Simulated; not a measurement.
# LiNdS2 (P4/mmm): reference runs, part 2 of 2

The steps go on from the part before.

## (3) Single point, PBE, collinear spin, ferromagnetic start (atoms moved at random, drawn with an rms of 0.05 Å)

File input.yaml:

```yaml
crystal:
  lattice:
    - [4.052398, 0.0, 0.0]
    - [0.0, 4.052398, 0.0]
    - [0.0, 0.0, 5.507978]
  atoms:
    - { symbol: Nd, position: [0.504077, 0.505089, 0.50727], spin: 3.0 }
    - { symbol: S, position: [0.515805, 0.49971, 0.003138] }
    - { symbol: S, position: [-0.002361, 0.001298, 0.501092] }
    - { symbol: Li, position: [-0.001414, -0.009127, 0.000188] }
hamiltonian:
  xc: pbe
  pseudopotentials: { kind: paw }
magnetization:
  spin_polarized: true
kpoints:
  mp_grid: { grid: [7, 7, 5] }
scf:
  occupations: { method: fermi_dirac, width: 0.05 }
output:
  forces: true
  stress: true
  eigenvalues: true
  write_density: true
  write_potential: true
  elf: true
  volumetric_format: npy
```

Potentials or basis: built-in PAW.

Launch:

```console
> dft run input.yaml --threads 2 --pin off --max-ram 5120MiB --backend cpu --events-out ev --progress --plain --runs-dir out
```

Log:

```text
Warning: where this run starts from atoms, the 4f shell of Nd (site 0, from 0) starts with a moment of 3.13 μB, by Hund's first rule and in the place of the 3.00 μB that the deck gives it, the electrons of either spin spread evenly over its orbitals. The first iterations hold it so, then one of them chooses the order of the orbitals in the run's own bands; that SCF has its whole band count from the start. To start from spheres of the given moment, with no order chosen, type scf.initial_density.shell_occupations: []
Warning: RAYON_NUM_THREADS=2 ignored (pool sized by the plan → 2); use --threads N
band count auto-derived: 23 (N_el = 29.0; filled up to band 15; 20 by the electrons, moments and atoms)
Engine: dft, x86_64-unknown-linux-gnu
Pseudopotentials: kind: paw
Pseudopotential: Nd, paw, valence charge 14, recommended cutoff 420 eV (normal), Nd.paw
Pseudopotential: S, paw, valence charge 6, recommended cutoff 420 eV (normal), S.paw
Pseudopotential: Li, paw, valence charge 3, recommended cutoff 420 eV (normal), Li.paw
Functional definition: PBE
  parameter kappa = 0.804
  parameter beta = 0.06672455060314922
  exchange = pbe_x(kappa = kappa, mu = beta*pi^2/3)
  correlation = pbe_c(beta = beta)
Crystal: 4 atoms, lattice volume = 90.452 Å³
Basis set: ecut = 420 eV, 1803 PW (Γ), exchange–correlation on 60×60×80 points (8 copies of the dense FFT grid, shifted against one another)
Bands: 23, of which v1, the nominal top of the filled ones, is band 15 counted from 1 (14 counted from 0)
Symmetry: 1 space group operations
Space group: P1 (ITA 1), of the structure as read, at distance tolerance 4.5e-5 Å
Magnetic group: BNS 1.1 (UNI 1), of the structure as read, at distance tolerance 4.5e-5 Å
k-points: 123 of 245 (time reversal used)
Non-local potential: Nd, projectors of the file, l = 0: 3, l = 1: 2, l = 2: 2, l = 3: 3
Non-local potential: S, projectors of the file, l = 0: 2, l = 1: 2, l = 2: 2
Non-local potential: Li, projectors of the file, l = 0: 3, l = 1: 2, l = 2: 1
PAW form: soft (Blöchl's): semilocal exchange-correlation on the pseudo side does not see the compensation charge
PAW one-centre angular grid: Nd, 590 points (default); XC on 64 Gauss nodes
PAW one-centre angular grid: S, 110 points (default); XC on 64 Gauss nodes
PAW one-centre angular grid: Li, 110 points (default); XC on 64 Gauss nodes
Initial density: superposition of atomic densities (chi_scale 0.1, normalization cell, long waves kept (reshape's long-wave potential 0.01 eV rms))
Initial wavefunctions: pseudopotential atomic-orbital guess
Functional: x = pbe(κ = 0.804, μ = 0.2195149727645171), c = pbe(β = 0.06672455060314922)
SCF iter   1: F=—  HF=-9353.443771 eV  |F-HF|=—  |Δ(HF+E_count)|=         —  Δρ=4.28e-2 (↑4.28e-2 ↓3.36e-2)  dr2=2.29e0  dr2_m=9.62e-1  M=2.988 μB ∫|m|=3.547 μB  β_m=0.30  ethr=3.10e-3  ⟨swp⟩=6.2  Hψ=25939  notcnv=0  defer=20
preconditioner: auto → Kerker (q_TF=auto, 2.257 Å⁻¹)  [metal: Δε(μ)=0.002 eV  Ē_g=8.721 eV  σ=0.050 eV  W_gap=0.01  n_scr=18 (ndim 8)  ℏωp=19.5 eV  f_vac=0.000  D(μ)=3.95/eV (n_scr^D=36)]
spin=Collinear: Kerker preconditioning applied to the charge; magnetization (m = ρ↑ − ρ↓) channel mixes plain (no charge-response kernel on spin).
SCF iter   2: F=—  HF=-9349.369695 eV  |F-HF|=—  |Δ(HF+E_count)|=    4.07e0  Δρ=2.90e-2 (↑2.90e-2 ↓2.34e-2)  dr2=1.14e0  dr2_m=4.49e-1  M=2.999 μB ∫|m|=3.524 μB  β_m=0.59  ethr=3.10e-3  ⟨swp⟩=2.9  Hψ=11247  notcnv=0  defer=32
SCF iter   3: F=—  HF=-9346.334563 eV  |F-HF|=—  |Δ(HF+E_count)|=    3.04e0  Δρ=5.31e-3 (↑5.31e-3 ↓3.79e-3)  dr2=1.46e-1  dr2_m=4.80e-3  M=3.000 μB ∫|m|=3.516 μB  β_m=0.68  ethr=3.10e-3  ⟨swp⟩=3.1  Hψ=13292  notcnv=0  defer=44
SCF iter   4: F=—  HF=-9346.247680 eV  |F-HF|=—  |Δ(HF+E_count)|=         —  Δρ=2.30e-3 (↑2.30e-3 ↓2.28e-3)  dr2=2.33e-2  dr2_m=2.09e-3  M=3.000 μB ∫|m|=3.504 μB  β_m=0.68  ethr=5.05e-4  ⟨swp⟩=3.5  Hψ=12851  notcnv=0  defer=214
Mixer restart at iter 4: flushing history
SCF iter   5: F=—  HF=-9346.246572 eV  |F-HF|=—  |Δ(HF+E_count)|=   1.11e-3  Δρ=1.25e-3 (↑1.25e-3 ↓1.13e-3)  dr2=1.08e-2  dr2_m=3.19e-4  M=3.000 μB ∫|m|=3.497 μB  β_m=0.84  ethr=8.04e-5  ⟨swp⟩=1.8  Hψ=6979  notcnv=0  defer=238
SCF iter   6: F=—  HF=-9346.245427 eV  |F-HF|=—  |Δ(HF+E_count)|=   1.14e-3  Δρ=6.65e-4 (↑6.65e-4 ↓3.05e-4)  dr2=1.05e-3  dr2_m=6.89e-5  M=3.000 μB ∫|m|=3.476 μB  β_m=0.86  ethr=3.73e-5  ⟨swp⟩=2.1  Hψ=9150  notcnv=0  defer=250
SCF iter   7: F=—  HF=-9346.245716 eV  |F-HF|=—  |Δ(HF+E_count)|=         —  Δρ=1.90e-2 (↑1.90e-2 ↓6.61e-4)  dr2=4.64e-2  dr2_m=7.54e-2  M=3.000 μB ∫|m|=3.351 μB  β_m=0.86  ethr=3.63e-6  ⟨swp⟩=2.0  Hψ=10562  notcnv=0  defer=256
Mixer restart at iter 7: flushing history
iteration 7: the lowest order of the open f orbitals that was found in this iteration's bands is taken; no other order was found there
SCF iter   8: F=—  HF=-9346.710836 eV  |F-HF|=—  |Δ(HF+E_count)|=         —  Δρ=3.97e-3 (↑3.97e-3 ↓4.68e-4)  dr2=1.09e-2  dr2_m=3.05e-3  M=3.000 μB ∫|m|=3.295 μB  β_m=0.86  ethr=3.63e-6  ⟨swp⟩=3.3  Hψ=12695  notcnv=0  defer=265
Mixer restart at iter 8: flushing history
SCF iter   9: F=—  HF=-9346.727310 eV  |F-HF|=—  |Δ(HF+E_count)|=         —  Δρ=9.34e-4 (↑9.34e-4 ↓4.49e-4)  dr2=1.79e-3  dr2_m=1.59e-4  M=3.000 μB ∫|m|=3.280 μB  β_m=0.86  ethr=3.63e-6  ⟨swp⟩=2.1  Hψ=11835  notcnv=0  defer=273
Mixer restart at iter 9: flushing history
SCF iter  10: F=—  HF=-9346.727429 eV  |F-HF|=—  |Δ(HF+E_count)|=   1.19e-4  Δρ=4.27e-4 (↑4.27e-4 ↓2.05e-4)  dr2=7.82e-4  dr2_m=4.11e-5  M=3.000 μB ∫|m|=3.273 μB  β_m=0.86  ethr=3.63e-6  ⟨swp⟩=2.0  Hψ=10630  notcnv=0  defer=269
SCF iter  11: F=—  HF=-9346.727262 eV  |F-HF|=—  |Δ(HF+E_count)|=   1.67e-4  Δρ=2.91e-4 (↑2.91e-4 ↓1.43e-4)  dr2=2.75e-4  dr2_m=1.00e-5  M=3.000 μB ∫|m|=3.275 μB  β_m=0.80  ethr=2.70e-6  ⟨swp⟩=2.1  Hψ=10275  notcnv=0  defer=273
SCF iter  12: F=—  HF=-9346.727312 eV  |F-HF|=—  |Δ(HF+E_count)|=   5.00e-5  Δρ=1.19e-4 (↑1.19e-4 ↓7.14e-5)  dr2=6.45e-5  dr2_m=1.42e-6  M=3.000 μB ∫|m|=3.276 μB  β_m=0.90  ethr=9.50e-7  ⟨swp⟩=2.9  Hψ=10241  notcnv=0  defer=273
SCF iter  13: F=—  HF=-9346.718591 eV  |F-HF|=—  |Δ(HF+E_count)|=   8.72e-3  Δρ=3.30e-5 (↑3.30e-5 ↓2.40e-5)  dr2=3.23e-6  dr2_m=1.89e-7  M=3.000 μB ∫|m|=3.278 μB  β_m=0.95  ethr=2.22e-7  ⟨swp⟩=2.0  Hψ=8978  notcnv=0  defer=269
SCF iter  14: F=—  HF=-9346.718593 eV  |F-HF|=—  |Δ(HF+E_count)|=   1.56e-6  Δρ=9.93e-6 (↑9.93e-6 ↓6.95e-6)  dr2=3.88e-7  dr2_m=9.10e-9  M=3.000 μB ∫|m|=3.278 μB  β_m=0.98  ethr=1.11e-8  ⟨swp⟩=2.0  Hψ=9093  notcnv=0  defer=269
SCF iter  15: F=—  HF=-9346.718593 eV  |F-HF|=—  |Δ(HF+E_count)|=   1.00e-7  Δρ=4.71e-6 (↑4.71e-6 ↓2.68e-6)  dr2=9.39e-8  dr2_m=1.68e-9  M=3.000 μB ∫|m|=3.278 μB  β_m=0.99  ethr=1.34e-9  ⟨swp⟩=2.1  Hψ=8039  notcnv=0  defer=269
SCF iter  16: F=-9346.718593 eV  HF=-9346.718593 eV  |F-HF|=1.44e-8  |Δ(HF+E_count)|=   1.50e-8  Δρ=3.01e-6 (↑3.01e-6 ↓9.15e-7)  dr2=1.76e-8  dr2_m=1.09e-9  M=3.000 μB ∫|m|=3.278 μB  ethr=3.24e-10  ⟨swp⟩=10.1  Hψ=36270  notcnv=0
SCF 1 converged in 16 iterations: F = -9346.718593 eV  dr2 = 1.76e-8
SCF converged after 16 iterations
Magnetization: 3.0000 μB (16.0000 up, 13.0000 down)
Absolute magnetization: 3.2766 μB (∫|ρ↑−ρ↓|, with the PAW one-centre terms)
Spin contamination: 0.0363 ħ² per cell (⟨S²⟩ above its minimum at these occupations)
Per-site moments (μB) at R_I (Å): [(3.023443566053245, 1.126838823367995), (-0.0733610732062775, 1.126838823367995), (-0.047461644849707836, 1.1341015385490165), (-0.0008883760585056454, 1.1341015385490165)]
Free energy (F): -9346.718593 eV
Harris-Foulkes:  -9346.718593 eV  (|F-HF|=1.44e-8)
Internal energy: -9346.716858 eV  (E = F + TS)
E sigma→0 (E₀):  -9346.717725 eV
Entropy (-TS):   -0.001735 eV (-0.434 meV/atom)
Fermi energy:    6.785295 eV
--- Per-component energies (eV) ---
  E_band       = -148.599194
  E_kinetic    = 595.404480
  E_local      = -1331.782145  (includes V_loc(G=0)·N_el)
  E_nonlocal   = 70.081839
  E_hartree    = 499.545934
  E_xc         = -431.041890
  E_vxc        = -433.073464  (∫ρ·V_xc dr)
  E_paw        = -7024.222334  (= ΣΔE_a)
  E_vpaw       = -48.325875  (= ΣTr[D̂ρ^β])
  E_aug_tail   = 0.000018  (compensation charges beyond the density's cutoff)
  E_ewald      = -1724.702761
  E_smearing   = -0.001735  (= −TS)
  E_closure    = 0.000000  (closes the sum)
  Σ components = -9346.718593   (vs F -9346.718593, Δ=0.00e0)
--- Forces (eV/Å), atoms counted from 1 ---
  atom   1  Nd    -0.08609086    -0.06413414    -0.10147405
  atom   2  S     -0.03182095     0.02090740     0.05062693
  atom   3  S      0.14248489     0.03653287     0.02907691
  atom   4  Li    -0.02457120     0.00669518     0.02177576
  max |Σ_I F_I| component: 5.55e-6 eV/Å
--- Stress (GPa, compression-positive) ---
       -0.715622       0.034970       0.001764
        0.034841      -0.698877       0.003059
        0.001832       0.002730      -2.441842
  P = ⅓ Tr σ = -1.2854 GPa (-12.854 kbar)
--- Band table (eV; the first three rows and the last of 246) ---
  k-point 0 ↑: bands = ["-38.8323", "-30.2976", "-11.5219", "-11.4193", "-11.4182", "-5.5496", "-4.4956", "3.9243", "4.7387", "4.7422", "5.7027", "5.8104", "5.8143", "6.2331", "6.5704", "6.5716", "7.0502", "7.4152", "7.7372", "7.7424", "7.7457", "9.6948", "9.8327"]
  k-point 1 ↑: bands = ["-38.8323", "-30.2975", "-11.5548", "-11.4188", "-11.4177", "-5.5262", "-4.3498", "3.8852", "4.7616", "4.7650", "5.1492", "5.7545", "5.7583", "6.2326", "6.4636", "6.4650", "7.0751", "7.3893", "7.4113", "7.6628", "7.6711", "9.7029", "10.2669"]
  k-point 2 ↑: bands = ["-38.8323", "-30.2972", "-11.6065", "-11.4181", "-11.4170", "-5.4980", "-4.0842", "3.7463", "4.3672", "4.8073", "4.8110", "5.6313", "5.6379", "6.2318", "6.3385", "6.3394", "7.1189", "7.1915", "7.4034", "7.5990", "7.6066", "9.7166", "10.5825"]
  k-point 122 ↓: bands = ["-38.8324", "-28.9116", "-10.8243", "-10.5689", "-10.3844", "-4.7959", "-4.2586", "3.1198", "3.5323", "3.9220", "5.0047", "5.2180", "5.7142", "8.4096", "8.5003", "8.5203", "8.6049", "9.0960", "9.1987", "9.3154", "10.3358", "10.7824", "11.4004"]
```

Run time: 49 s. Hardware: 2 threads of AMD EPYC 7B13 (Zen 3), shared host; peak memory 0.72 GiB.

Results:

- Free energy: -9346.7186 eV
- Pressure: -1.3 GPa
- Band gap on the k mesh: 0.37 eV, indirect (least direct gap 0.48 eV)
- Net moment: 3.00 μB per cell
- Absolute moment: 3.28 μB per cell
- Site moments: Nd +3.02; S -0.07, -0.05; Li -0.00 μB

Stress tensor (GPa, compression positive):
```
-0.72  0.03  0.00
 0.03 -0.70  0.00
 0.00  0.00 -2.44
```

Caveat: the magnetic or orbital state may not be the lowest; odd divisions of the mesh miss points on the zone boundary, where band edges often lie, so the gap on the mesh can be too wide; spin-orbit coupling is left out, which moves the levels of the heavy elements; without U or exact exchange the f levels are misplaced, which can shift volumes. The state reached can hang on the start; a lower one may exist.
